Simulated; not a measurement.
# CH₄NPSi: a spread of methods and bases

Aim: run CH₄NPSi under a spread of inputs, and see what each costs and gives.

The runs use an electronic-structure code, Gaussian basis; the settings change from run to run.

## (1) The relaxed structure

The geometry comes from an earlier relaxation with PBE0-D4 in a triple-zeta def2 set; it is a stationary point, not always the lowest conformer.

SMILES `N#C[SiH2]P`, 8 atoms, charge 0, spin multiplicity 1.

Atoms are counted from 1 here; the program's logs count them from 0.

Bond lengths: N1–C2 1.152 Å, C2–Si3 1.850 Å, Si3–P4 2.247 Å, Si3–H5 1.481 Å, Si3–H6 1.481 Å, P4–H7 1.421 Å, P4–H8 1.422 Å. Angles: N1–C2–Si3 178.4°, C2–Si3–P4 106.8°, C2–Si3–H5 106.4°, C2–Si3–H6 107.0°, P4–Si3–H5 115.6°, P4–Si3–H6 110.1°, H5–Si3–H6 110.5°, Si3–P4–H7 92.8°, Si3–P4–H8 91.7°, H7–P4–H8 93.3°.

## (2) B2GP-PLYP/6-31G*

The input, in.yaml:

```yaml
crystal:
  periodic: [false, false, false]
  atoms:
    - {symbol: N, position_ang: [1.985595, -0.574503, 2.092341]}
    - {symbol: C, position_ang: [1.275009, -0.095093, 1.322614]}
    - {symbol: Si, position_ang: [0.121842, 0.626272, 0.068923]}
    - {symbol: P, position_ang: [-1.376474, -0.971536, -0.431195]}
    - {symbol: H, position_ang: [0.965818, 1.088962, -1.057142]}
    - {symbol: H, position_ang: [-0.556223, 1.774411, 0.713735]}
    - {symbol: H, position_ang: [-0.448108, -1.686508, -1.234591]}
    - {symbol: H, position_ang: [-1.875359, -0.219204, -1.530487]}
basis:
  gaussian: {orbitals: "6-31G*"}
hamiltonian: {xc: {name: B2GP-PLYP}}
output: {forces: true}
```

Started as:

```sh
$ dft run in.yaml --threads 2 --pin off --events-out ev --progress --plain --max-ram 4352MiB
```

The log of the run (excerpt; [...] marks lines left out):

```text
Functional definition: B2GP-PLYP
  name "B2GP-PLYP"
  cite "Karton, Tarnopolsky, Lamère, Schatz & Martin, J. Phys. Chem. A 112, 12868 (2008) doi:10.1021/jp801805p"
  cite "Becke, Phys. Rev. A 38, 3098 (1988) doi:10.1103/PhysRevA.38.3098"
  cite "Lee, Yang & Parr, Phys. Rev. B 37, 785 (1988) doi:10.1103/PhysRevB.37.785"
[...]
740 factors; integrals over basis functions are off by at most 6.2e-4 eV
[...]
mean field -19738.54328534 eV, -725.3780864712 hartree, gradient 6.3e-6 eV, S^2 0.000000; 0 other end points of the search recorded, 0 dependent functions left out
12 core orbitals not correlated: weight in the atoms' cores, before any rotation towards them, 1.000 or more for the frozen orbitals, at most 0.000 for the correlated occupied ones
reference -19738.54340072 eV, -725.3780907113 hartree; 11, 11 occupied and 53, 53 virtual orbitals, 740 factors
second order -14.81391385 eV of doubles, -0.00000000 eV of singles
[...]
Total energy: -19743.87640971 eV, -725.5740751767 hartree
Atom 0 at     1.985595    -0.574503     2.092341 Å, force     1.312503    -0.873861     1.417839 eV/Å
Atom 1 at     1.275009    -0.095093     1.322614 Å, force    -1.243220     0.859699    -1.362499 eV/Å
Atom 2 at     0.121842     0.626272     0.068923 Å, force     0.041049     0.160319     0.116488 eV/Å
Atom 3 at    -1.376474    -0.971536    -0.431195 Å, force     0.096376     0.079502    -0.298024 eV/Å
Atom 4 at     0.965818     1.088962    -1.057142 Å, force    -0.067823    -0.024388     0.040712 eV/Å
Atom 5 at    -0.556223     1.774411     0.713735 Å, force     0.041894    -0.050112    -0.053978 eV/Å
Atom 6 at    -0.448108    -1.686508    -1.234591 Å, force    -0.104290    -0.048690     0.070288 eV/Å
Atom 7 at    -1.875359    -0.219204    -1.530487 Å, force    -0.076487    -0.102468     0.069174 eV/Å
Dipole moment:    -0.382969     0.288372    -0.627979 e Å
```

It took 3.9 s on 2 threads of Arm Neoverse V1, shared host.

Largest force 2.121 eV/Å, dipole 3.79 D.

## (3) r2SCAN0/def2-TZVP

This run has D3(BJ) with three-body dispersion, high accuracy.

in.yaml, as its differences from that of step 2:

```diff
@@ -12,4 +12,4 @@
 basis:
-  gaussian: {orbitals: "6-31G*"}
-hamiltonian: {xc: {name: B2GP-PLYP}}
-output: {forces: true}
+  gaussian: {orbitals: def2-TZVP}
+hamiltonian: {xc: {name: r2SCAN0}, dispersion: d3bjatm}
+accuracy: high
```

Same command.

The log of the run (excerpt; [...] marks lines left out):

```text
Functional definition: r2SCAN0
  name "r2SCAN0"
  cite "Bursch, Neugebauer, Ehlert & Grimme, J. Chem. Phys. 156, 134105 (2022) doi:10.1063/5.0086040"
  cite "Furness, Kaplan, Ning, Perdew & Sun, J. Phys. Chem. Lett. 11, 8208 (2020) doi:10.1021/acs.jpclett.0c02405"
  cite "Furness, Kaplan, Ning, Perdew & Sun, J. Phys. Chem. Lett. 11, 9248 (2020) doi:10.1021/acs.jpclett.0c03077"
  parent r2scan
[...]
2831 factors; integrals over basis functions are off by at most 2.9e-8 eV
[...]
mean field -19756.03835183 eV, -726.0210183060 hartree, gradient 3.6e-8 eV, S^2 0.000000; 0 other end points of the search recorded, 0 dependent functions left out
reference -19756.03835253 eV, -726.0210183316 hartree; 23, 23 occupied and 137, 137 virtual orbitals, 2831 factors
Total energy: -19756.10317259 eV, -726.0234004249 hartree
```

It took 19 s on 2 threads of Arm Neoverse V1, shared host; peak memory 0.74 GiB.

## (4) PBE-QIDH/aug-cc-pVTZ

Set apart from the defaults: atoms shaken by 0.08 Å.

The input, in.yaml:

```yaml
crystal:
  periodic: [false, false, false]
  atoms:
    - {symbol: N, position_ang: [1.915090, -0.590845, 2.015686]}
    - {symbol: C, position_ang: [1.389416, -0.023351, 1.363490]}
    - {symbol: Si, position_ang: [0.178415, 0.622868, -0.009337]}
    - {symbol: P, position_ang: [-1.338527, -0.903119, -0.467361]}
    - {symbol: H, position_ang: [0.728904, 1.219153, -0.934953]}
    - {symbol: H, position_ang: [-0.618570, 1.851639, 0.729706]}
    - {symbol: H, position_ang: [-0.540665, -1.575119, -1.212233]}
    - {symbol: H, position_ang: [-1.863404, -0.290916, -1.506936]}
basis:
  gaussian: {orbitals: aug-cc-pVTZ}
hamiltonian: {xc: {name: PBE-QIDH}}
output: {forces: true}
```

Same command.

The log of the run (excerpt; [...] marks lines left out):

```text
Functional definition: PBE-QIDH
  name "PBE-QIDH"
  cite "Brémond, Sancho-García, Pérez-Jiménez & Adamo, J. Chem. Phys. 141, 031101 (2014) doi:10.1063/1.4890314"
  cite "Perdew, Burke & Ernzerhof, Phys. Rev. Lett. 77, 3865 (1996) doi:10.1103/PhysRevLett.77.3865"
[...]
1605 factors; integrals over basis functions are off by at most 1.1e-3 eV
[...]
mean field -19735.33346022 eV, -725.2601275736 hartree, gradient 4.3e-6 eV, S^2 0.000000; 0 other end points of the search recorded, 0 dependent functions left out
12 core orbitals not correlated: weight in the atoms' cores, before any rotation towards them, 1.000 or more for the frozen orbitals, at most 0.000 for the correlated occupied ones
reference -19735.33348017 eV, -725.2601283068 hartree; 11, 11 occupied and 261, 261 virtual orbitals, 1605 factors
second order -18.53477170 eV of doubles, -0.00000000 eV of singles
[...]
Total energy: -19741.51173740 eV, -725.4871750722 hartree
Atom 0 at     1.915090    -0.590845     2.015686 Å, force    14.518145   -15.157574    17.976936 eV/Å
Atom 1 at     1.389416    -0.023351     1.363490 Å, force   -15.485022    15.313987   -19.379046 eV/Å
Atom 2 at     0.178415     0.622868    -0.009337 Å, force    -4.013238    -1.222870     8.361504 eV/Å
Atom 3 at    -1.338527    -0.903119    -0.467361 Å, force    -1.486113     0.065707     4.186056 eV/Å
Atom 4 at     0.728904     1.219153    -0.934953 Å, force     4.112032     3.426383    -6.145041 eV/Å
Atom 5 at    -0.618570     1.851639     0.729706 Å, force     0.937666    -1.662974    -0.797128 eV/Å
Atom 6 at    -0.540665    -1.575119    -1.212233 Å, force     2.492713    -2.365054    -2.203669 eV/Å
Atom 7 at    -1.863404    -0.290916    -1.506936 Å, force    -1.076184     1.602396    -1.999612 eV/Å
Dipole moment:    -0.366170     0.223306    -0.755307 e Å
```

It took 35 s on 2 threads of Arm Neoverse V1, shared host; peak memory 1 GiB.

Largest force 29.152 eV/Å, dipole 4.17 D.

## (5) revPBE/cc-pVDZ

Set apart from the defaults: charge +1, multiplicity 2, density fitting with cc-pVTZ-jkfit, a point charge of -1.00 e beside it, D4 dispersion, the search for lower states set to off.

The input, in.yaml:

```yaml
crystal:
  periodic: [false, false, false]
  atoms:
    - {symbol: N, position_ang: [1.985595, -0.574503, 2.092341]}
    - {symbol: C, position_ang: [1.275009, -0.095093, 1.322614]}
    - {symbol: Si, position_ang: [0.121842, 0.626272, 0.068923]}
    - {symbol: P, position_ang: [-1.376474, -0.971536, -0.431195]}
    - {symbol: H, position_ang: [0.965818, 1.088962, -1.057142]}
    - {symbol: H, position_ang: [-0.556223, 1.774411, 0.713735]}
    - {symbol: H, position_ang: [-0.448108, -1.686508, -1.234591]}
    - {symbol: H, position_ang: [-1.875359, -0.219204, -1.530487]}
basis:
  gaussian: {orbitals: cc-pVDZ, fitting: {mean_field: cc-pVTZ-jkfit}, point_charges: [{charge: -1.00, position_ang: [6.840, -0.613, -0.476]}]}
total_charge: 1
magnetization: {spin_polarized: true, initial_magnetization: 1}
hamiltonian: {xc: {name: revPBE}, dispersion: d4}
scf: {lower_state_search: off}
```

Launched as before.

The log of the run (excerpt; [...] marks lines left out):

```text
Functional definition: revPBE
  name "revPBE"
  cite "Zhang & Yang, Phys. Rev. Lett. 80, 890 (1998) doi:10.1103/PhysRevLett.80.890"
  cite "Perdew, Burke & Ernzerhof, Phys. Rev. Lett. 77, 3865 (1996) doi:10.1103/PhysRevLett.77.3865"
[...]
520 factors; integrals over basis functions are off by at most 4.8e-2 eV
[...]
mean field -19745.92979510 eV, -725.6495356981 hartree, gradient 6.9e-6 eV, S^2 0.754359; 0 other end points of the search recorded, 0 dependent functions left out
reference -19745.92983396 eV, -725.6495371261 hartree; 23, 22 occupied and 61, 62 virtual orbitals, 520 factors
Total energy: -19746.36028115 eV, -725.6653557684 hartree
Checks for a lower state left out: stability, starts, cluster_reference, orbital_swaps, neighbouring_geometries, increment
```

It took 1.1 s on 2 threads of Arm Neoverse V1, shared host.

⟨S²⟩ 0.754.

## (6) PBE0-DH/cc-pVTZ-DK

in.yaml, as its differences from that of step 5:

```diff
@@ -12,6 +12,3 @@
 basis:
-  gaussian: {orbitals: cc-pVDZ, fitting: {mean_field: cc-pVTZ-jkfit}, point_charges: [{charge: -1.00, position_ang: [6.840, -0.613, -0.476]}]}
-total_charge: 1
-magnetization: {spin_polarized: true, initial_magnetization: 1}
-hamiltonian: {xc: {name: revPBE}, dispersion: d4}
-scf: {lower_state_search: off}
+  gaussian: {orbitals: cc-pVTZ-DK}
+hamiltonian: {xc: {name: PBE0-DH}}
```

The command is unchanged.

The log of the run (excerpt; [...] marks lines left out):

```text
Functional definition: PBE0-DH
  name "PBE0-DH"
  cite "Brémond & Adamo, J. Chem. Phys. 135, 024106 (2011) doi:10.1063/1.3604569"
  cite "Perdew, Burke & Ernzerhof, Phys. Rev. Lett. 77, 3865 (1996) doi:10.1103/PhysRevLett.77.3865"
[...]
1061 factors; integrals over basis functions are off by at most 7.0e-4 eV
[...]
mean field -19785.96655321 eV, -727.1208594207 hartree, gradient 8.2e-6 eV, S^2 0.000000; 0 other end points of the search recorded, 0 dependent functions left out
12 core orbitals not correlated: weight in the atoms' cores, before any rotation towards them, 1.000 or more for the frozen orbitals, at most 0.000 for the correlated occupied ones
reference -19785.96657226 eV, -727.1208601207 hartree; 11, 11 occupied and 161, 161 virtual orbitals, 1061 factors
second order -21.12028546 eV of doubles, -0.00000000 eV of singles
Total energy: -19788.60660794 eV, -727.2178796426 hartree
Relativity: scalar
```

Wall time 4.7 s (2 threads of Arm Neoverse V1, shared host).

## (7) B3LYP/aug-cc-pVTZ

Options: charge +1, multiplicity 2, atoms shaken by 0.08 Å, density fitting with cc-pVTZ-jkfit, D4 dispersion.

The input, in.yaml:

```yaml
crystal:
  periodic: [false, false, false]
  atoms:
    - {symbol: N, position_ang: [2.106439, -0.566237, 2.294406]}
    - {symbol: C, position_ang: [1.278492, 0.002374, 1.347045]}
    - {symbol: Si, position_ang: [0.149492, 0.594584, 0.056091]}
    - {symbol: P, position_ang: [-1.383045, -1.003335, -0.431390]}
    - {symbol: H, position_ang: [0.983744, 1.182770, -1.051398]}
    - {symbol: H, position_ang: [-0.421082, 1.712683, 0.744186]}
    - {symbol: H, position_ang: [-0.400056, -1.704856, -1.299876]}
    - {symbol: H, position_ang: [-1.833838, -0.308304, -1.494086]}
basis:
  gaussian: {orbitals: aug-cc-pVTZ, fitting: {mean_field: cc-pVTZ-jkfit}}
total_charge: 1
magnetization: {spin_polarized: true, initial_magnetization: 1}
hamiltonian: {xc: {name: B3LYP}, dispersion: d4}
output: {forces: true}
```

Launched as before.

The log of the run (excerpt; [...] marks lines left out):

```text
Functional definition: B3LYP
  name "B3LYP"
  cite "Stephens, Devlin, Chabalowski & Frisch, J. Phys. Chem. 98, 11623 (1994) doi:10.1021/j100096a001"
  cite "Becke, Phys. Rev. A 38, 3098 (1988) doi:10.1103/PhysRevA.38.3098"
  cite "Lee, Yang & Parr, Phys. Rev. B 37, 785 (1988) doi:10.1103/PhysRevB.37.785"
  cite "Vosko, Wilk & Nusair, Can. J. Phys. 58, 1200 (1980) doi:10.1139/p80-159"
[...]
520 factors; integrals over basis functions are off by at most 7.3e-1 eV
[...]
mean field -19748.51611808 eV, -725.7445813143 hartree, gradient 9.4e-6 eV, S^2 0.788436; 6 other end points of the search recorded, 0 dependent functions left out
[...]
reference -19748.51642494 eV, -725.7445925913 hartree; 23, 22 occupied and 261, 262 virtual orbitals, 520 factors
Total energy: -19748.76273844 eV, -725.7536444456 hartree
Atom 0 at     2.106439    -0.566237     2.294406 Å, force    -7.014928     4.870665    -7.993639 eV/Å
Atom 1 at     1.278492     0.002374     1.347045 Å, force     7.534137    -5.469918     8.180247 eV/Å
Atom 2 at     0.149492     0.594584     0.056091 Å, force     0.832112     1.427149     0.288439 eV/Å
Atom 3 at    -1.383045    -1.003335    -0.431390 Å, force     1.759081    -1.530340    -0.181027 eV/Å
Atom 4 at     0.983744     1.182770    -1.051398 Å, force    -0.222876    -0.767141    -0.138688 eV/Å
Atom 5 at    -0.421082     1.712683     0.744186 Å, force    -0.861529     0.569685     0.388125 eV/Å
Atom 6 at    -0.400056    -1.704856    -1.299876 Å, force    -0.975252     0.010967     0.810343 eV/Å
Atom 7 at    -1.833838    -0.308304    -1.494086 Å, force    -1.050745     0.888933    -1.353800 eV/Å
Dipole moment:    -0.548501     0.017413    -0.667045 e Å
```

Run time: 45 s. Hardware: 2 threads of Arm Neoverse V1, shared host; peak memory 0.74 GiB.

Largest force 12.394 eV/Å, ⟨S²⟩ 0.788.

## (8) B3LYP/STO-3G

Set apart from the defaults: atoms shaken by 0.08 Å, D3(BJ) with three-body dispersion.

The input, in.yaml:

```yaml
crystal:
  periodic: [false, false, false]
  atoms:
    - {symbol: N, position_ang: [1.956963, -0.666554, 2.036281]}
    - {symbol: C, position_ang: [1.302046, -0.127604, 1.378496]}
    - {symbol: Si, position_ang: [-0.026148, 0.739811, 0.051309]}
    - {symbol: P, position_ang: [-1.314276, -0.991425, -0.423972]}
    - {symbol: H, position_ang: [1.090665, 1.103389, -1.027663]}
    - {symbol: H, position_ang: [-0.512225, 1.927420, 0.749447]}
    - {symbol: H, position_ang: [-0.332282, -1.820656, -1.228296]}
    - {symbol: H, position_ang: [-1.963283, -0.199227, -1.466024]}
basis:
  gaussian: {orbitals: STO-3G}
hamiltonian: {xc: {name: B3LYP}, dispersion: d3bjatm}
output: {forces: true}
```

Launched as before.

The log of the run (excerpt; [...] marks lines left out):

```text
Functional definition: B3LYP
  name "B3LYP"
  cite "Stephens, Devlin, Chabalowski & Frisch, J. Phys. Chem. 98, 11623 (1994) doi:10.1021/j100096a001"
  cite "Becke, Phys. Rev. A 38, 3098 (1988) doi:10.1103/PhysRevA.38.3098"
  cite "Lee, Yang & Parr, Phys. Rev. B 37, 785 (1988) doi:10.1103/PhysRevB.37.785"
  cite "Vosko, Wilk & Nusair, Can. J. Phys. 58, 1200 (1980) doi:10.1139/p80-159"
[...]
383 factors; integrals over basis functions are off by at most 3.2e-5 eV
[...]
mean field -19527.04493369 eV, -717.6056654068 hartree, gradient 2.2e-5 eV, S^2 0.000000; 0 other end points of the search recorded, 0 dependent functions left out
[...]
reference -19527.04509889 eV, -717.6056714775 hartree; 23, 23 occupied and 9, 9 virtual orbitals, 383 factors
Total energy: -19527.39855126 eV, -717.6186606128 hartree
Atom 0 at     1.956963    -0.666554     2.036281 Å, force    13.678083   -11.090390    13.649166 eV/Å
Atom 1 at     1.302046    -0.127604     1.378496 Å, force   -15.933244    12.494169   -15.497146 eV/Å
Atom 2 at    -0.026148     0.739811     0.051309 Å, force     5.561538    -1.000410     0.626184 eV/Å
Atom 3 at    -1.314276    -0.991425    -0.423972 Å, force    -0.234098    -0.536481    -1.028802 eV/Å
Atom 4 at     1.090665     1.103389    -1.027663 Å, force    -2.242303    -0.304350     1.580700 eV/Å
Atom 5 at    -0.512225     1.927420     0.749447 Å, force    -0.214104    -0.360014    -0.312047 eV/Å
Atom 6 at    -0.332282    -1.820656    -1.228296 Å, force    -1.380108     1.933564     0.715567 eV/Å
Atom 7 at    -1.963283    -0.199227    -1.466024 Å, force     0.764237    -1.136087     0.266377 eV/Å
Dipole moment:    -0.665314     0.354243    -0.733451 e Å
```

Wall time 0.7 s (2 threads of Arm Neoverse V1, shared host).

Largest force 25.498 eV/Å, dipole 5.05 D.

## (9) B97M-V/def2-TZVP

The input, in.yaml:

```yaml
crystal:
  periodic: [false, false, false]
  atoms:
    - {symbol: N, position_ang: [1.985595, -0.574503, 2.092341]}
    - {symbol: C, position_ang: [1.275009, -0.095093, 1.322614]}
    - {symbol: Si, position_ang: [0.121842, 0.626272, 0.068923]}
    - {symbol: P, position_ang: [-1.376474, -0.971536, -0.431195]}
    - {symbol: H, position_ang: [0.965818, 1.088962, -1.057142]}
    - {symbol: H, position_ang: [-0.556223, 1.774411, 0.713735]}
    - {symbol: H, position_ang: [-0.448108, -1.686508, -1.234591]}
    - {symbol: H, position_ang: [-1.875359, -0.219204, -1.530487]}
basis:
  gaussian: {orbitals: def2-TZVP}
hamiltonian: {xc: {name: B97M-V}}
```

Launched as before.

The log of the run (excerpt; [...] marks lines left out):

```text
Functional definition: B97M-V
  name "B97M-V"
  cite "Mardirossian & Head-Gordon, J. Chem. Phys. 142, 074111 (2015) doi:10.1063/1.4907719"
  cite "Becke, J. Chem. Phys. 107, 8554 (1997) doi:10.1063/1.475007"
  cite "Vydrov & Van Voorhis, J. Chem. Phys. 133, 244103 (2010) doi:10.1063/1.3521275"
  # Of w^i u^j: cxij and so on, Table III.
[...]
  gx(w, u) = cx00 + cx01*u + cx02*u^2 + (cx10 + cx11*u)*w
  gss(w, u) = css00 + css02*u^2 + css10*w + (css32*w^3 + css42*w^4)*u^2
  gos(w, u) = cos00 + cos01*u + cos03*u^3 + cos10*w + cos32*w^3*u^2
[...]
      + integral(e_c_pw_mod_opposite_spin*gos(b97_w_opposite, b97_u_opposite)) + vv10(b, c)
1033 factors; their error is unknown
[...]
mean field -19755.05640146 eV, -725.9849322953 hartree, gradient 6.2e-5 eV, S^2 0.000000; 0 other end points of the search recorded, 0 dependent functions left out
reference -19755.05646089 eV, -725.9849344797 hartree; 23, 23 occupied and 137, 137 virtual orbitals, 1033 factors
Total energy: -19755.05646089 eV, -725.9849344797 hartree
```

Run time: 9 s. Hardware: 2 threads of Arm Neoverse V1, shared host.

## (10) BHLYP/ANO-RCC-VTZP

Set apart from the defaults: a point charge of 2.00 e beside it, D4 dispersion, high accuracy, the search for lower states set to full.

in.yaml, as its differences from that of step 9:

```diff
@@ -12,3 +12,6 @@
 basis:
-  gaussian: {orbitals: def2-TZVP}
-hamiltonian: {xc: {name: B97M-V}}
+  gaussian: {orbitals: ANO-RCC-VTZP, point_charges: [{charge: 2.00, position_ang: [6.940, -0.544, -0.172]}]}
+hamiltonian: {xc: {name: BHLYP}, dispersion: d4}
+accuracy: high
+scf: {lower_state_search: full}
+output: {forces: true}
```

The command is unchanged.

The log of the run (excerpt; [...] marks lines left out):

```text
Functional definition: BHLYP
  name "BHLYP"
  cite "Becke, J. Chem. Phys. 98, 1372 (1993) doi:10.1063/1.464304"
  cite "Becke, Phys. Rev. A 38, 3098 (1988) doi:10.1103/PhysRevA.38.3098"
  cite "Lee, Yang & Parr, Phys. Rev. B 37, 785 (1988) doi:10.1103/PhysRevB.37.785"
[...]
3382 factors; integrals over basis functions are off by at most 3.3e-9 eV
[...]
mean field -19798.95058107 eV, -727.5980136435 hartree, gradient 2.5e-8 eV, S^2 0.000000; 0 other end points of the search recorded, 0 dependent functions left out
[...]
reference -19798.95061403 eV, -727.5980148550 hartree; 23, 23 occupied and 161, 161 virtual orbitals, 3382 factors
Total energy: -19799.18905300 eV, -727.6067773254 hartree
Relativity: scalar
Atom 0 at     1.985595    -0.574503     2.092341 Å, force    -0.686501     0.672042    -1.245397 eV/Å
Atom 1 at     1.275009    -0.095093     1.322614 Å, force     1.209458    -0.721897     1.238017 eV/Å
Atom 2 at     0.121842     0.626272     0.068923 Å, force    -0.725976     0.396528    -0.250219 eV/Å
Atom 3 at    -1.376474    -0.971536    -0.431195 Å, force     0.151453     0.040175    -0.403761 eV/Å
Atom 4 at     0.965818     1.088962    -1.057142 Å, force     0.030085    -0.090016     0.237573 eV/Å
Atom 5 at    -0.556223     1.774411     0.713735 Å, force     0.261800    -0.209285    -0.102962 eV/Å
Atom 6 at    -0.448108    -1.686508    -1.234591 Å, force    -0.162449     0.065290     0.148331 eV/Å
Atom 7 at    -1.875359    -0.219204    -1.530487 Å, force     0.064229    -0.132220     0.243634 eV/Å
Dipole moment:    -0.873789     0.275738    -0.670742 e Å
```

Run time: 3.9 min. Hardware: 2 threads of Arm Neoverse V1, shared host; peak memory 1.2 GiB.

Largest force 1.875 eV/Å, dipole 5.45 D.

## (11) The runs in one table

| level | charge | multiplicity | geometry | functions | energy (eV) | time |
| --- | --- | --- | --- | --- | --- | --- |
| B2GP-PLYP/6-31G* | 0 | 1 | relaxed | 76 | -19743.876 | 3.9 s |
| r2SCAN0/def2-TZVP | 0 | 1 | relaxed | 160 | -19756.103 | 19 s |
| PBE-QIDH/aug-cc-pVTZ | 0 | 1 | shaken | 284 | -19741.512 | 35 s |
| revPBE/cc-pVDZ | 1 | 2 | relaxed, point charge | 84 | -19746.360 | 1.1 s |
| PBE0-DH/cc-pVTZ-DK | 0 | 1 | relaxed | 184 | -19788.607 | 4.7 s |
| B3LYP/aug-cc-pVTZ | 1 | 2 | shaken | 284 | -19748.763 | 45 s |
| B3LYP/STO-3G | 0 | 1 | shaken | 32 | -19527.399 | 0.7 s |
| B97M-V/def2-TZVP | 0 | 1 | relaxed | 160 | -19755.056 | 9 s |
| BHLYP/ANO-RCC-VTZP | 0 | 1 | relaxed, point charge | 184 | -19799.189 | 3.9 min |

## (12) Outcome

| quantity | value |
| --- | --- |
| runs | 9 |
| quickest | B3LYP/STO-3G, 0.7 s |
| slowest | BHLYP/ANO-RCC-VTZP, 3.9 min |
| spread of total energies, same state and geometry | 44.7 eV |

What this shows: Run time spans a factor of 338, from B3LYP/STO-3G to BHLYP/ANO-RCC-VTZP. The jobs differ in tasks and options as well as level. Total energies at one charge and spin differ by 45 eV between levels, so only differences within one level mean anything. Some of these runs are scalar-relativistic and others not, which shifts the totals of all-electron atoms past neon by eV; core potentials, where a basis has them, take the core out of the total altogether. At the PBE0-D4/def2-TZVP geometry and in the same state, runs without warnings or point charges leave forces up to 2.12 eV/Å (B2GP-PLYP/6-31G*), against 29.2 eV/Å where the atoms were moved.
